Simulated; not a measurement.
# Si2W3: biaxial against axial strain

The task, for Si2W3: map the energy over biaxial and axial strain.

Computed with an electronic-structure code (DFT PBE, scalar-relativistic, plane waves, PAW, unless a step's input says otherwise).

1 further run of the same task is left out (set aside as unsound or not needed). Runs told in other sessions of the task aren't counted.

### 1 The structure to begin with

The structure is tetragonal, space group P4/mbm (No. 127). The conventional cell has a = 6.630 Å, b = 6.630 Å, c = 3.312 Å, α = 90.00°, β = 90.00°, γ = 90.00°. Si (site symmetry m2m) is surrounded by 1 Si at 2.52 Å and 8 W at 2.55 to 2.58 Å. W (site symmetry 4/m) has 4 Si at 2.58 Å in its first shell of neighbours. W (site symmetry m2m) has 6 Si at 2.55 to 2.56 Å in its first shell of neighbours.

Coordinates:

```xyz
10
Lattice="6.6300 0.0000 0.0000 0.0000 6.6300 0.0000 0.0000 0.0000 3.3123" Properties=species:S:1:pos:R:3 pbc="T T T"
Si    0.8900    4.2050    0.0000
Si    5.7401    2.4250    0.0000
Si    4.2050    5.7401    0.0000
Si    2.4250    0.8900    0.0000
W     3.3150    3.3150    0.0000
W     0.0000    0.0000    0.0000
W     4.3726    1.0576    1.6562
W     2.2574    5.5725    1.6562
W     1.0576    2.2574    1.6562
W     5.5725    4.3726    1.6562
```

It goes back to an entry of the Materials Project, which need not be the stable form.

This cell was relaxed beforehand with the same method: volume 14.56 Å³/atom, gap on the mesh none (metal).

### 2 Zero of energy

The reference gives a free energy of -64852.0603 eV, pressure -0.01 GPa, largest force 0.023 eV/Å and gap on the mesh none (metal). It was computed beforehand with the settings of the runs below.

### 3 Next: biaxial against axial strain

The cell is strained by p along both x and y and by q along z, with fractional coordinates fixed.

### 4 At p = -0.080, q = -0.080

The input, input.yaml:

```yaml
crystal:
  lattice:
    - [6.099631553, 0.0, 0.0]
    - [0.0, 6.099631553, 0.0]
    - [0.0, 0.0, 3.047335672]
  atoms:
    - { symbol: Si, position: [0.1342329886, 0.6342329886, 0.0] }
    - { symbol: Si, position: [0.8657670114, 0.3657670114, 0.0] }
    - { symbol: Si, position: [0.6342329886, 0.8657670114, 0.0] }
    - { symbol: Si, position: [0.3657670114, 0.1342329886, 0.0] }
    - { symbol: W, position: [0.5, 0.5, 0.0] }
    - { symbol: W, position: [0.0, 0.0, 0.0] }
    - { symbol: W, position: [0.6595119696, 0.1595119696, 0.5] }
    - { symbol: W, position: [0.3404880304, 0.8404880304, 0.5] }
    - { symbol: W, position: [0.1595119696, 0.3404880304, 0.5] }
    - { symbol: W, position: [0.8404880304, 0.6595119696, 0.5] }
basis:
  ecutwfc: 420
kpoints:
  mp_grid: { grid: [6, 6, 12] }
hamiltonian:
  xc: pbe
scf:
  occupations: { method: gaussian, width: 0.15 }
output:
  forces: true
  stress: true
  eigenvalues: true
```

On the command line:

```bash
$ dft run input.yaml --threads 2 --pin off --max-ram 5120MiB --backend cpu --events-out ev --progress --plain --runs-dir out
```

The program printed, cut to the lines that bear on the results:

```text
Warning: RAYON_NUM_THREADS=2 ignored (pool sized by the plan → 2); use --threads N
[...]
Pseudopotentials: kind: paw
Pseudopotential: Si, paw, valence charge 4, recommended cutoff 420 eV (normal), Si.paw
Pseudopotential: W, paw, valence charge 14, recommended cutoff 420 eV (normal), W.paw
Functional definition: PBE
[...]
Crystal: 10 atoms, lattice volume = 113.378 Å³
Basis set: ecut = 420 eV, 2175 PW (Γ), exchange–correlation on 90×90×48 points (8 copies of the dense FFT grid, shifted against one another)
Bands: 60, of which v1, the nominal top of the filled ones, is band 50 counted from 1 (49 counted from 0)
Symmetry: 16 space group operations
Space group: P4/mbm (ITA 127), of the structure as read, at distance tolerance 4.8e-5 Å
k-points: 70 of 432
[...]
SCF iter   1: F=—  HF=-64843.368834 eV  |F-HF|=—  |Δ(HF+E_count)|=         —  Δρ=1.23e-2  dr2=2.71e-1  ethr=1.77e-3  ⟨swp⟩=6.6  Hψ=17330  notcnv=0
[...]
SCF iter   6: F=-64843.316643 eV  HF=-64843.316643 eV  |F-HF|=4.01e-8  |Δ(HF+E_count)|=   5.70e-7  Δρ=9.07e-6  dr2=8.49e-8  ethr=1.00e-10  ⟨swp⟩=9.9  Hψ=20687  notcnv=0
[...]
SCF converged after 6 iterations
Free energy (F): -64843.316643 eV
[...]
E sigma→0 (E₀):  -64843.295085 eV
Entropy (-TS):   -0.043115 eV (-4.312 meV/atom)
Fermi energy:    25.266717 eV
[...]
--- Forces (eV/Å), atoms counted from 1 ---
  atom   1  Si    -0.10285482    -0.10285482     0.00000000
  atom   2  Si     0.10285482     0.10285482     0.00000000
  atom   3  Si    -0.10285482     0.10285482     0.00000000
  atom   4  Si     0.10285482    -0.10285482     0.00000000
  atom   5  W     -0.00000000    -0.00000000     0.00000000
  atom   6  W     -0.00000000     0.00000000     0.00000000
  atom   7  W      0.95117449     0.95117449     0.00000000
  atom   8  W     -0.95117449    -0.95117449     0.00000000
[...]
--- Stress (GPa, compression-positive) ---
      110.311054       0.000000       0.000000
        0.000000     110.311054       0.000000
        0.000000       0.000000     103.360931
  P = ⅓ Tr σ = 107.9943 GPa (1079.943 kbar)
--- Band table (eV; the first three rows and the last of 70) ---
[...]
```

It took 28 s on 2 threads of Intel Xeon at 2.50GHz (Skylake/Cascade Lake), shared host; peak memory 0.66 GiB.

### 5 At p = -0.080, q = 0.000

input.yaml, as its differences from that of step 4:

```diff
@@ -4,3 +4,3 @@
     - [0.0, 6.099631553, 0.0]
-    - [0.0, 0.0, 3.047335672]
+    - [0.0, 0.0, 3.3123213826]
   atoms:
```

On the command line:

```bash
$ dft run input.yaml --threads 2 --pin off --max-ram 5120MiB --backend cpu --events-out ev --progress --plain --runs-dir out
```

The program printed, cut to the lines that bear on the results:

```text
Warning: RAYON_NUM_THREADS=2 ignored (pool sized by the plan → 2); use --threads N
[...]
[... 4 set-up lines as earlier in the session ...]
[...]
Crystal: 10 atoms, lattice volume = 123.237 Å³
Basis set: ecut = 420 eV, 2431 PW (Γ), exchange–correlation on 90×90×48 points (8 copies of the dense FFT grid, shifted against one another)
Bands: 60, of which v1, the nominal top of the filled ones, is band 50 counted from 1 (49 counted from 0)
[... 1 set-up line as earlier in the session ...]
Space group: P4/mbm (ITA 127), of the structure as read, at distance tolerance 5.0e-5 Å
k-points: 70 of 432
[...]
SCF iter   1: F=—  HF=-64847.940255 eV  |F-HF|=—  |Δ(HF+E_count)|=         —  Δρ=9.89e-3  dr2=1.65e-1  ethr=1.77e-3  ⟨swp⟩=6.9  Hψ=17089  notcnv=0
[...]
SCF converged after 6 iterations
Free energy (F): -64847.908962 eV
[...]
E sigma→0 (E₀):  -64847.883499 eV
Entropy (-TS):   -0.050927 eV (-5.093 meV/atom)
Fermi energy:    23.139516 eV
[...]
--- Forces (eV/Å), atoms counted from 1 ---
  atom   1  Si    -0.08131574    -0.08131574    -0.00000000
  atom   2  Si     0.08131574     0.08131574     0.00000000
  atom   3  Si    -0.08131574     0.08131574    -0.00000000
  atom   4  Si     0.08131574    -0.08131574     0.00000000
  atom   5  W      0.00000000    -0.00000000    -0.00000000
  atom   6  W     -0.00000000    -0.00000000     0.00000000
  atom   7  W      0.90519394     0.90519394     0.00000000
  atom   8  W     -0.90519394    -0.90519394    -0.00000000
[...]
--- Stress (GPa, compression-positive) ---
       69.414268       0.000000      -0.000000
        0.000000      69.414268      -0.000000
       -0.000000      -0.000000      50.825348
  P = ⅓ Tr σ = 63.2180 GPa (632.180 kbar)
--- Band table (eV; the first three rows and the last of 70) ---
[...]
```

Wall time 29 s (2 threads of Intel Xeon at 2.50GHz (Skylake/Cascade Lake), shared host); peak memory 0.68 GiB.

### 6 At p = -0.080, q = 0.080

input.yaml, as its differences from that of step 5:

```diff
@@ -4,3 +4,3 @@
     - [0.0, 6.099631553, 0.0]
-    - [0.0, 0.0, 3.3123213826]
+    - [0.0, 0.0, 3.5773070932]
   atoms:
```

On the command line:

```bash
$ dft run input.yaml --threads 2 --pin off --max-ram 5120MiB --backend cpu --events-out ev --progress --plain --runs-dir out
```

The program printed, cut to the lines that bear on the results:

```text
Warning: RAYON_NUM_THREADS=2 ignored (pool sized by the plan → 2); use --threads N
[...]
[... 4 set-up lines as earlier in the session ...]
[...]
Crystal: 10 atoms, lattice volume = 133.096 Å³
Basis set: ecut = 420 eV, 2575 PW (Γ), exchange–correlation on 90×90×48 points (8 copies of the dense FFT grid, shifted against one another)
Bands: 60, of which v1, the nominal top of the filled ones, is band 50 counted from 1 (49 counted from 0)
[... 1 set-up line as earlier in the session ...]
Space group: P4/mbm (ITA 127), of the structure as read, at distance tolerance 5.1e-5 Å
k-points: 70 of 432
[...]
SCF iter   1: F=—  HF=-64850.170614 eV  |F-HF|=—  |Δ(HF+E_count)|=         —  Δρ=6.12e-3  dr2=4.50e-2  ethr=1.77e-3  ⟨swp⟩=6.3  Hψ=16853  notcnv=0
[...]
SCF converged after 6 iterations
Free energy (F): -64850.159010 eV
[...]
E sigma→0 (E₀):  -64850.123387 eV
Entropy (-TS):   -0.071247 eV (-7.125 meV/atom)
Fermi energy:    21.129561 eV
[...]
--- Forces (eV/Å), atoms counted from 1 ---
  atom   1  Si     0.02448225     0.02448225     0.00000000
  atom   2  Si    -0.02448225    -0.02448225     0.00000000
  atom   3  Si     0.02448225    -0.02448225     0.00000000
  atom   4  Si    -0.02448225     0.02448225     0.00000000
  atom   5  W     -0.00000000    -0.00000000     0.00000000
  atom   6  W     -0.00000000     0.00000000     0.00000000
  atom   7  W      0.66924631     0.66924631     0.00000000
  atom   8  W     -0.66924631    -0.66924631     0.00000000
[...]
--- Stress (GPa, compression-positive) ---
       36.889643       0.000000       0.000000
        0.000000      36.889643       0.000000
        0.000000       0.000000      25.068086
  P = ⅓ Tr σ = 32.9491 GPa (329.491 kbar)
--- Band table (eV; the first three rows and the last of 70) ---
[...]
```

Wall time 31 s (2 threads of Intel Xeon at 2.50GHz (Skylake/Cascade Lake), shared host); peak memory 0.7 GiB.

### 7 At p = 0.000, q = -0.080

input.yaml, as its differences from that of step 6:

```diff
@@ -2,5 +2,5 @@
   lattice:
-    - [6.099631553, 0.0, 0.0]
-    - [0.0, 6.099631553, 0.0]
-    - [0.0, 0.0, 3.5773070932]
+    - [6.6300342967, 0.0, 0.0]
+    - [0.0, 6.6300342967, 0.0]
+    - [0.0, 0.0, 3.047335672]
   atoms:
```

On the command line:

```bash
$ dft run input.yaml --threads 2 --pin off --max-ram 5120MiB --backend cpu --events-out ev --progress --plain --runs-dir out
```

The program printed, cut to the lines that bear on the results:

```text
[...]
SCF converged after 6 iterations
Free energy (F): -64850.964584 eV
[...]
E sigma→0 (E₀):  -64850.939258 eV
Entropy (-TS):   -0.050652 eV (-5.065 meV/atom)
Fermi energy:    21.058708 eV
[...]
--- Forces (eV/Å), atoms counted from 1 ---
  atom   1  Si     0.05436582     0.05436582     0.00000000
  atom   2  Si    -0.05436582    -0.05436582     0.00000000
  atom   3  Si     0.05436582    -0.05436582     0.00000000
  atom   4  Si    -0.05436582     0.05436582     0.00000000
  atom   5  W      0.00000000     0.00000000     0.00000000
  atom   6  W      0.00000000     0.00000000     0.00000000
  atom   7  W      0.04836327     0.04836327     0.00000000
  atom   8  W     -0.04836327    -0.04836327     0.00000000
[...]
--- Stress (GPa, compression-positive) ---
       20.620012       0.000000       0.000000
        0.000000      20.620012       0.000000
        0.000000       0.000000      33.827867
  P = ⅓ Tr σ = 25.0226 GPa (250.226 kbar)
--- Band table (eV; the first three rows and the last of 70) ---
[...]
```

It took 31 s on 2 threads of Intel Xeon at 2.50GHz (Skylake/Cascade Lake), shared host; peak memory 0.7 GiB.

### 8 p = 0.000, q = 0.080

input.yaml, as its differences from that of step 7:

```diff
@@ -4,3 +4,3 @@
     - [0.0, 6.6300342967, 0.0]
-    - [0.0, 0.0, 3.047335672]
+    - [0.0, 0.0, 3.5773070932]
   atoms:
```

On the command line:

```bash
$ dft run input.yaml --threads 2 --pin off --max-ram 5120MiB --backend cpu --events-out ev --progress --plain --runs-dir out
```

The program printed, cut to the lines that bear on the results:

```text
[...]
SCF converged after 7 iterations
Free energy (F): -64851.322931 eV
[...]
E sigma→0 (E₀):  -64851.285028 eV
Entropy (-TS):   -0.075806 eV (-7.581 meV/atom)
Fermi energy:    17.649849 eV
[...]
--- Forces (eV/Å), atoms counted from 1 ---
  atom   1  Si     0.09135012     0.09135012     0.00000000
  atom   2  Si    -0.09135012    -0.09135012     0.00000000
  atom   3  Si     0.09135012    -0.09135012     0.00000000
  atom   4  Si    -0.09135012     0.09135012     0.00000000
  atom   5  W      0.00000000     0.00000000     0.00000000
  atom   6  W      0.00000000    -0.00000000     0.00000000
  atom   7  W      0.00475372     0.00475372     0.00000000
  atom   8  W     -0.00475372    -0.00475372     0.00000000
[...]
--- Stress (GPa, compression-positive) ---
      -14.131763       0.000000       0.000000
        0.000000     -14.131763       0.000000
        0.000000       0.000000     -18.304871
  P = ⅓ Tr σ = -15.5228 GPa (-155.228 kbar)
--- Band table (eV; the first three rows and the last of 70) ---
[...]
```

Run time: 34 s. Hardware: 2 threads of Intel Xeon at 2.50GHz (Skylake/Cascade Lake), shared host; peak memory 0.77 GiB.

(Continued in part 2 of 2.)
